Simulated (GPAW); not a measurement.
Wanted: an ASE script for a GPAW 26.7.0 run.

| Quantity | Value |
| --- | --- |
| Task | equation of state |
| Functional | r2SCAN |
| Potentials or basis | GPAW PAW data sets (gpaw-data 1.2.1) |
| Cutoff | 600 eV |
| Basis | pw |
| k mesh | 6 × 6 × 6 |
| Occupations | fermi-dirac, width 0.05 eV |
| Spin | no spin polarisation |
| Maxiter | 150 |
| Eos scales | [0.94, 0.96, 0.98, 1.0, 1.02, 1.04, 1.06] |

Crystal: In3As.

```
In As
1.0
     4.67168    0.00000    0.00000
     0.00000    4.67168    0.00000
     0.00000    0.00000    4.67168
In As
3 1
Direct
  0.50000 0.50000 0.00000
  0.50000 0.00000 0.50000
  0.00000 0.50000 0.50000
  0.00000 0.00000 0.00000
```

The cell comes from a database or a generator and needn't be the stable form of this composition.

One way to write it, as run:

run.py

```python
from ase import Atoms
from ase.eos import EquationOfState
from ase.io import Trajectory
from ase.units import GPa
from gpaw import GPAW, PW

atoms = Atoms(['In', 'In', 'In', 'As'],
              cell=[[4.671681, 0.0, 0.0],
                    [0.0, 4.671681, 0.0],
                    [0.0, 0.0, 4.671681]],
              scaled_positions=[[0.5, 0.5, 0.0],
                                [0.5, 0.0, 0.5],
                                [0.0, 0.5, 0.5],
                                [0.0, 0.0, 0.0]],
              pbc=True)

traj = Trajectory('eos.traj', 'w')
volumes, energies = [], []
for x in [0.94, 0.96, 0.98, 1.0, 1.02, 1.04, 1.06]:
    a = atoms.copy()
    a.set_cell(atoms.cell * x**(1 / 3), scale_atoms=True)
    calc = GPAW(mode=PW(600),
                xc='MGGA_X_R2SCAN+MGGA_C_R2SCAN',
                kpts={'size': (6, 6, 6), 'gamma': True},
                occupations={'name': 'fermi-dirac', 'width': 0.05},
                nbands=36,
                convergence={'density': 1e-05, 'energy': 1e-05},
                maxiter=150,
                txt=f'eos-{x:.2f}.txt')
    a.calc = calc
    energies.append(a.get_potential_energy(force_consistent=True))
    volumes.append(a.get_volume())
    p = -a.get_stress()[:3].mean() / GPa
    calc.write(f'eos-{x:.2f}.gpw')
    traj.write(a)
    print(f'{x:.2f} {volumes[-1]:10.4f} A^3 {energies[-1]:14.6f} eV {p:9.3f} GPa', flush=True)

v0, e0, B = EquationOfState(volumes, energies, eos='birchmurnaghan').fit()
print(f'V0 = {v0:.4f} A^3, E0 = {e0:.6f} eV, B0 = {B / GPa:.2f} GPa')
```

Potentials or basis: GPAW PAW data sets (gpaw-data 1.2.1), pw.

The run is started by

```bash
$ OMP_NUM_THREADS=1 python run.py
```

Results of the run:

```json
{"Equilibrium volume": "24.88 Å³/atom (rough: see the caveat)", "Bulk modulus": "45 GPa (rough)"}
```

Caveat: the PAW data sets were made with another functional, which shifts forces and pressure a little.

It took 17 min on 1 thread of Arm Neoverse V2, on a shared host, peak memory 1.1 GiB.
